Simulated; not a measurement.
# Au on Pt (111), part 4 of 4

This session takes Pt and sets out to cut and relax a (111) slab, then compare the adsorption sites of Au.

DFT LDA, scalar-relativistic, plane waves, PAW. The steps go on from the part before.

## 6. Au put at a bridge (Pt-Pt) site

Contents of input.yaml:

```yaml
crystal:
  lattice:
    - [2.7531922024, 0.0, 0.0]
    - [-1.3765961012, 2.3843343887, 0.0]
    - [0.0, 0.0, 25.7439160596]
  atoms:
    - { symbol: Pt, position: [0.6666666667, 0.3333333333, 0.3301750977] }
    - { symbol: Pt, position: [0.3333333333, 0.6666666667, 0.4174956131] }
    - { symbol: Pt, position: [0.0, 0.0, 0.5038793252] }
    - { symbol: Pt, position: [0.6666666667, 0.3333333333, 0.5913565487] }
    - { symbol: Au, position: [0.1666666667, -0.1666666667, 0.6830286935] }
basis:
  ecutwfc: 420
kpoints:
  mp_grid: { grid: [12, 12, 1] }
hamiltonian:
  xc: lda
scf:
  occupations: { method: gaussian, width: 0.1 }
output:
  forces: true
  eigenvalues: true
  write_density: true
  write_potential: true
  elf: true
  volumetric_format: npy
relax:
  adjacent_minimum: "off"
  f_tol: 0.03
  max_steps: 70
  constraints: [{ sites: [0, 1] }]
efield:
  axis: 3
  dipole_correction: true
```

Command:

```console
dft run input.yaml --threads 2 --pin off --max-ram 5120MiB --backend cpu --events-out ev --progress --plain --runs-dir out
```

Log:

```text
[... 140 lines left out ...]
SCF 9 converged in 7 iterations: F = -61843.581292 eV  dr2 = 7.41e-8
relax step   9: F+E_penalty+E_count = -61843.58129168 eV  Δ(F+E_penalty+E_count) = -1.712e-4 eV  max|allowed force component| = 1.244e-3 eV/Å  Δτ_max = 0.0163 Å  (7 SCF iters, accepted)
WARN: The output density's exchange-correlation potential varies sharply where the density is thin. Do not read a vacuum level from v_tot or v_xc, or from such a field of the output density. On a cell that repeats whose density bears no net charge and no dipole along the vacuum's axis use v_es (v_loc + v_h of the components); under efield.dipole_correction with no amplitude use v_es + v_field, which holds any external_charges[].barrier, or the levels of the report's work_function block, which leave it out; under a non-zero efield.amplitude the vacuum is tilted and has no level; on a cell that repeats and bears such a dipole with no correction it is tilted too, and efield.dipole_correction with no amplitude gives each side of its ramp a level where efield: is served; in a cell that repeats whose density bears a net charge (total_charge, or a fill off its count) it is curved and has none; of a slab under crystal.periodic whose density bears no net charge use v_es, which has a level on each side, short of where the two are joined; of another it falls or rises all the way out and has none; of a slab beside external_charges read slab_vacuum_level instead, which it has where they leave it neutral. The grid or the basis barely resolves most such structure, and the values can differ between equally converged runs; as a rule a tighter scf.convergence.dr2_threshold does not remove it. Where the density itself ripples (under the LDA too) a higher basis.ecutwfc lessens it. The files hold the spikes' plane waves up to the density's cutoff. Files: v_tot_of_output_density and the like, and their columns of v_z.tsv (output.write_potential); v_xc_of_output_density and the like, and their columns of v_comp_z.tsv (output.write_potential_components). Measured: with its Gaussian average of σ = 0.25 Å subtracted twice, the exchange-correlation potential is over 0.1 eV at 174 of the grid points where the equally averaged density (valence and model cores) is under 1e-3 e/Å³, and 0.243 eV at the most among them, at an averaged density of 5.4e-5 e/Å³. The input density's (outcome.potential() and, of a run that writes arrays, v_tot and v_xc) is over 0.1 eV, so measured, at 172 points of its own thin density, 0.243 eV at the most. See output.write_potential in the manual, Limitations
SCF converged after 7 iterations
Free energy (F): -61843.581292 eV
Harris-Foulkes:  -61843.581292 eV  (|F-HF|=8.45e-8)
Internal energy: -61843.539131 eV  (E = F + TS)
E sigma→0 (E₀):  -61843.560211 eV
Entropy (-TS):   -0.042161 eV (-8.432 meV/atom)
Fermi energy:    7.017599 eV
Dipole field:    D = 0.012918 V/Å  (p = 0.012065 e·Å, saw-weighted, corrected)
Work function:   Φ+ = 5.7346 eV   Φ− = 6.0672 eV
Levels:          The Fermi level and band energies are counted from a zero that moves with the ramp; work functions are not
--- Per-component energies (eV) ---
  E_band       = -2145.042717
  E_kinetic    = 3159.063689
  E_local      = -161852.081117  (includes V_loc(G=0)·N_el)
  E_nonlocal   = 909.505261
  E_hartree    = 79335.276899
  E_xc         = -1267.529293
  E_vxc        = -1485.000917  (∫ρ·V_xc dr)
  E_paw        = -46134.295929  (= ΣΔE_a)
  E_vpaw       = -1547.030094  (= ΣTr[D̂ρ^β])
  E_aug_tail   = 0.001963  (compensation charges beyond the density's cutoff)
  E_efield     = 0.000078  (sawtooth field / dipole correction)
  E_vefield    = -0.036088  (∫n·V_field dr)
  E_ewald      = 64004.141123
  E_core_change = 2.378196  (= ΣΔE_core)
  E_smearing   = -0.042161  (= −TS)
  E_closure    = 0.000000  (closes the sum)
  Σ components = -61843.581292   (vs F -61843.581292, Δ=0.00e0)
--- Forces (eV/Å), atoms counted from 1 ---
  atom   1  Pt     0.00193438    -0.00111681    -0.08669411
  atom   2  Pt    -0.00471453     0.00272193     0.08702121
  atom   3  Pt     0.00083493    -0.00048204     0.00045931
  atom   4  Pt     0.00124395    -0.00071820    -0.00039905
  atom   5  Au     0.00071766    -0.00041434    -0.00022000
  max |Σ_I F_I| component: 1.67e-4 eV/Å
--- Band table (eV; the first three rows and the last of 43) ---
  k-point 0: bands = ["-98.2220", "-91.6950", "-91.6692", "-91.4237", "-91.1883", "-49.4590", "-49.4589", "-49.4518", "-45.9799", "-45.7305", "-45.6361", "-45.6339", "-45.5913", "-45.5899", "-45.4109", "-45.4102", "-45.4079", "-45.2033", "-45.2028", "-45.0780", "-3.0742", "-2.0875", "-1.1399", "-0.5196", "-0.3586", "2.5501", "2.7483", "2.7484", "2.9587", "3.1586", "3.1591", "3.2118", "3.2597", "3.2609", "3.4946", "3.4950", "3.8137", "3.8141", "4.3071", "4.8498", "4.8522", "5.3379", "5.3522", "5.6705", "5.6706", "6.3985", "6.4014", "6.4173", "6.9692", "6.9753", "7.2680", "12.3681", "12.8991", "13.3385", "14.5983"]
[... 3 lines left out ...]
--- Relaxed structure (9 steps of the walk, 8 accepted, 0 SCFs on fresh bases) ---
  F+E_penalty+E_count = -61843.58129168 eV   max|allowed force component| = 1.244e-3 eV/Å
  atoms:
    - { symbol: Pt, position: [0.6666666667000001, 0.33333333330000003, 0.3301750977] }
    - { symbol: Pt, position: [0.33333333330000003, 0.6666666667000001, 0.4174956131] }
    - { symbol: Pt, position: [-0.0008938917163217944, 0.0008938917163217926, 0.504394072051192] }
    - { symbol: Pt, position: [0.6649718919997727, 0.33502810800022753, 0.5921759250490081] }
    - { symbol: Au, position: [0.33115901460326413, -0.3311590146032642, 0.6849168005033246] }
```

Wall time 6.2 min (2 threads of Arm Neoverse N1, shared host); peak memory 0.59 GiB.

Over 9 steps the energy fell by 0.070 eV, and no atom moved more than 0.79 Å.

This gives work function 5.73 eV (top face), 6.07 eV (bottom face); dipole along +c 0.012 e·Å per cell.

Axes a, b and c in the maps are those of this run's conventional cell (a, b, c = 4.769, 2.753, 25.744 Å).

Density in a lattice plane of the grid's cell (edges 4.77 and 25.74 Å, at 0.500 of the third edge), which holds Pt and Au.

Ten even steps from '0' (0.00 e/Å³) to '9' (11.76 e/Å³):
```
000000
000000
000000
000000
000000
000002
000005
161000
010000
001910
000000
100019
010000
181000
000000
000000
000000
000000
000000
000000
```
Columns run along the first of these edges and rows up along the second, over one cell in 6 and 20 even steps from the bottom left corner. Atoms in the plane (fractional): Pt at (0.83, 0.67), Pt at (0.17, 0.58), Pt at (0.50, 0.50), Pt at (0.84, 0.41), Au at (0.17, 0.32).

ELF in the same plane.

Ten even steps from ' ' (0.00) to '@' (0.67):
```
            
            
            
            
..      ....
==--==--==##
++----::++@@
++@@**::----
==++==----::
==--**@@##--
--..----==--
**--==--**@@
--**--..::--
**@@**------
::--::......
            
            
            
            
            
```
Columns run along the first of these edges and rows up along the second, over one cell in 6 and 20 even steps from the bottom left corner. Atoms in the plane (fractional): Pt at (0.83, 0.67), Pt at (0.17, 0.58), Pt at (0.50, 0.50), Pt at (0.84, 0.41), Au at (0.17, 0.32).

Both are smooth fields of the valence electrons: close to the nuclei they are not physical.

## 7. Start: Au, hollow (nearest Pt)

input.yaml, as its differences from that of step 6:

```diff
@@ -10,3 +10,3 @@
     - { symbol: Pt, position: [0.6666666667, 0.3333333333, 0.5913565487] }
-    - { symbol: Au, position: [0.1666666667, -0.1666666667, 0.6830286935] }
+    - { symbol: Au, position: [0.3333333333, 0.6666666667, 0.6775905154] }
 basis:
```

Command:

```console
dft run input.yaml --threads 2 --pin off --max-ram 5120MiB --backend cpu --events-out ev --progress --plain --runs-dir out
```

Log:

```text
[... 83 lines left out ...]
SCF 5 converged in 7 iterations: F = -61843.581303 eV  dr2 = 3.40e-8
relax step   5: F+E_penalty+E_count = -61843.58130335 eV  Δ(F+E_penalty+E_count) = -2.086e-4 eV  max|allowed force component| = 1.210e-3 eV/Å  Δτ_max = 0.0114 Å  (7 SCF iters, accepted)
WARN: The output density's exchange-correlation potential varies sharply where the density is thin. Do not read a vacuum level from v_tot or v_xc, or from such a field of the output density. On a cell that repeats whose density bears no net charge and no dipole along the vacuum's axis use v_es (v_loc + v_h of the components); under efield.dipole_correction with no amplitude use v_es + v_field, which holds any external_charges[].barrier, or the levels of the report's work_function block, which leave it out; under a non-zero efield.amplitude the vacuum is tilted and has no level; on a cell that repeats and bears such a dipole with no correction it is tilted too, and efield.dipole_correction with no amplitude gives each side of its ramp a level where efield: is served; in a cell that repeats whose density bears a net charge (total_charge, or a fill off its count) it is curved and has none; of a slab under crystal.periodic whose density bears no net charge use v_es, which has a level on each side, short of where the two are joined; of another it falls or rises all the way out and has none; of a slab beside external_charges read slab_vacuum_level instead, which it has where they leave it neutral. The grid or the basis barely resolves most such structure, and the values can differ between equally converged runs; as a rule a tighter scf.convergence.dr2_threshold does not remove it. Where the density itself ripples (under the LDA too) a higher basis.ecutwfc lessens it. The files hold the spikes' plane waves up to the density's cutoff. Files: v_tot_of_output_density and the like, and their columns of v_z.tsv (output.write_potential); v_xc_of_output_density and the like, and their columns of v_comp_z.tsv (output.write_potential_components). Measured: with its Gaussian average of σ = 0.25 Å subtracted twice, the exchange-correlation potential is over 0.1 eV at 172 of the grid points where the equally averaged density (valence and model cores) is under 1e-3 e/Å³, and 0.240 eV at the most among them, at an averaged density of 5.4e-5 e/Å³. The input density's (outcome.potential() and, of a run that writes arrays, v_tot and v_xc) is over 0.1 eV, so measured, at 169 points of its own thin density, 0.240 eV at the most. See output.write_potential in the manual, Limitations
SCF converged after 7 iterations
Free energy (F): -61843.581303 eV
Harris-Foulkes:  -61843.581303 eV  (|F-HF|=2.92e-8)
Internal energy: -61843.539119 eV  (E = F + TS)
E sigma→0 (E₀):  -61843.560211 eV
Entropy (-TS):   -0.042184 eV (-8.437 meV/atom)
Fermi energy:    7.016873 eV
Dipole field:    D = 0.013051 V/Å  (p = 0.012188 e·Å, saw-weighted, corrected)
Work function:   Φ+ = 5.7326 eV   Φ− = 6.0685 eV
Levels:          The Fermi level and band energies are counted from a zero that moves with the ramp; work functions are not
--- Per-component energies (eV) ---
  E_band       = -2145.146790
  E_kinetic    = 3159.078338
  E_local      = -161875.527092  (includes V_loc(G=0)·N_el)
  E_nonlocal   = 909.505452
  E_hartree    = 79346.999625
  E_xc         = -1267.535444
  E_vxc        = -1485.008938  (∫ρ·V_xc dr)
  E_paw        = -46134.297123  (= ΣΔE_a)
  E_vpaw       = -1547.031780  (= ΣTr[D̂ρ^β])
  E_aug_tail   = 0.001963  (compensation charges beyond the density's cutoff)
  E_efield     = 0.000080  (sawtooth field / dipole correction)
  E_vefield    = -0.119156  (∫n·V_field dr)
  E_ewald      = 64015.856888
  E_core_change = 2.378196  (= ΣΔE_core)
  E_smearing   = -0.042184  (= −TS)
  E_closure    = 0.000000  (closes the sum)
  Σ components = -61843.581303   (vs F -61843.581303, Δ=0.00e0)
--- Forces (eV/Å), atoms counted from 1 ---
  atom   1  Pt     0.00000000     0.00000000    -0.08672971
  atom   2  Pt     0.00000000     0.00000000     0.08456350
  atom   3  Pt    -0.00000000    -0.00000000     0.00120953
  atom   4  Pt     0.00000000    -0.00000000     0.00017522
  atom   5  Au     0.00000000    -0.00000000     0.00096239
  max |Σ_I F_I| component: 1.81e-4 eV/Å
--- Band table (eV; the first three rows and the last of 19) ---
  k-point 0: bands = ["-98.2230", "-91.6963", "-91.6703", "-91.4248", "-91.1891", "-49.4599", "-49.4599", "-49.4529", "-45.9814", "-45.7317", "-45.6362", "-45.6362", "-45.5917", "-45.5917", "-45.4115", "-45.4115", "-45.4093", "-45.2039", "-45.2039", "-45.0788", "-3.0760", "-2.0888", "-1.1410", "-0.5209", "-0.3597", "2.5491", "2.7473", "2.7473", "2.9582", "3.1573", "3.1573", "3.2108", "3.2585", "3.2585", "3.4935", "3.4935", "3.8130", "3.8130", "4.3063", "4.8499", "4.8499", "5.3438", "5.3438", "5.6694", "5.6694", "6.3990", "6.3990", "6.4165", "6.9715", "6.9715", "7.2673", "12.3680", "12.8987", "13.3415", "14.5995"]
[... 3 lines left out ...]
--- Relaxed structure (5 steps of the walk, 5 accepted, 0 SCFs on fresh bases) ---
  F+E_penalty+E_count = -61843.58130335 eV   max|allowed force component| = 1.210e-3 eV/Å
  atoms:
    - { symbol: Pt, position: [0.6666666666666666, 0.3333333333333333, 0.3301750977] }
    - { symbol: Pt, position: [0.3333333333333333, 0.6666666666666666, 0.4174956131] }
    - { symbol: Pt, position: [1.0020045536514957e-19, 2.0040091073029894e-19, 0.5043808625346704] }
    - { symbol: Pt, position: [0.6666666666666666, 0.3333333333333333, 0.5921526088431616] }
    - { symbol: Au, position: [0.3333333333333333, 0.6666666666666666, 0.684883784769819] }
```

It took 95 s on 2 threads of Arm Neoverse N1, shared host; peak memory 0.48 GiB.

Over 5 steps the energy fell by 0.083 eV, and no atom moved more than 0.19 Å.

This gives work function 5.73 eV (top face), 6.07 eV (bottom face); dipole along +c 0.012 e·Å per cell.

Plane-averaged electrostatic potential energy of an electron across the slab, counted from the Fermi level:

z (Å), V (eV) and a bar:
```
     2.57       6.07 ##############################
     2.86       6.07 ##############################
     3.43       6.07 ##############################
     3.72       6.07 ##############################
     4.29       6.07 ##############################
     4.58       6.07 ##############################
     5.15       6.06 ##############################
     5.43       6.06 ##############################
     6.01       6.01 ##############################
     6.29       5.93 ##############################
     6.87       5.32 #############################
     7.15       4.34 ############################
     7.72      -4.01 ####################
     8.01     -14.27 ##########
     8.58     -24.18 
     8.87     -18.59 ######
     9.44      -1.32 #######################
     9.73      -0.60 #######################
    10.30     -16.35 ########
    10.58     -23.54 #
    11.16     -17.71 ######
    11.44      -7.86 ################
    12.01      -1.33 #######################
    12.30      -8.19 ################
    12.87     -24.20 
    13.16     -23.41 #
    13.73      -6.15 ##################
    14.02      -0.56 #######################
    14.59      -8.90 ###############
    14.87     -18.67 #####
    15.45     -22.78 #
    15.73     -14.83 #########
    16.30       0.39 ########################
    16.59       0.34 ########################
    17.16     -13.13 ###########
    17.45     -18.07 ######
    18.02     -14.81 #########
    18.31      -7.00 #################
    18.88       3.53 ###########################
    19.16       4.78 #############################
    19.74       5.55 #############################
    20.02       5.65 ##############################
    20.60       5.72 ##############################
    20.88       5.73 ##############################
    21.45       5.73 ##############################
    21.74       5.73 ##############################
    22.31       5.73 ##############################
    22.60       5.73 ##############################
    23.17       5.73 ##############################
    23.46       5.73 ##############################
```

Density in a lattice plane of the grid's cell (edges 2.75 and 25.74 Å, at 0.667 of the third edge), which holds Pt and Au.

Ten even steps from '0' (0.00 e/Å³) to '9' (9.23 e/Å³):
```
000000
000000
000000
000000
000000
059500
001000
100012
000000
100012
011100
048400
000001
000000
000000
000000
000000
000000
000000
000000
```
Columns run along the first of these edges and rows up along the second, over one cell in 6 and 20 even steps from the bottom left corner. Atoms in the plane (fractional): Pt at (0.33, 0.42), Au at (0.33, 0.68).

ELF in the same plane.

Ten even steps from ' ' (0.00) to '@' (0.65):
```
            
            
            
            
..::--::....
++%%@@%%++--
--++**++--::
++======++**
--::..::--==
++------++##
--++**++----
==@@@@@@==--
==------==++
==------====
          ..
            
            
            
            
            
```
Columns run along the first of these edges and rows up along the second, over one cell in 6 and 20 even steps from the bottom left corner. Atoms in the plane (fractional): Pt at (0.33, 0.42), Au at (0.33, 0.68).

Both are smooth fields of the valence electrons: close to the nuclei they are not physical.

## 8. Adsorption of Au: the sites compared

No run of the free adsorbate is at hand at this level, so energies count from the lowest end. Places are fractions of a and b; there is one adsorbate per 6.6 Å². Heights count from the highest slab atom, and bonded means within 1.25 times the sum of covalent radii.

```csv
start,ends at,energy over the lowest (eV),height (Å),shortest contact (Å),"Δφ, top (eV)",Δ dipole (e·Å)
"top (Pt) at (0.67, 0.33)","(0.67, 0.33), 1 bonded",0.22,2.71,Au–Pt 2.71,-0.57,+0.021
"hollow (nearest Pt) at (0.00, 0.00)","(0.00, 0.00), 3 bonded",0.04,2.41,Au–Pt 2.89,-0.32,+0.012
"bridge (Pt-Pt) at (0.17, 0.83)","(0.33, 0.67), 3 bonded",0.00,2.39,Au–Pt 2.87,-0.32,+0.012
"hollow (nearest Pt) at (0.33, 0.67)","(0.33, 0.67), 3 bonded",0.00,2.39,Au–Pt 2.87,-0.32,+0.012
```

## 9. Summary of results

This closing draws on all 4 parts.

| quantity | value |
| --- | --- |
| clean slab: work function | 6.05 eV |
| Au: lowest end | from the hollow (nearest Pt) start, 3 bonded, 2.39 Å high |

It lowers the work function by 0.32 eV, as a dipole layer with its positive end outwards does. A start on a symmetric site keeps its symmetry, so an end may be a saddle point and not a minimum. Spin-orbit coupling is left out for Au, Pt.
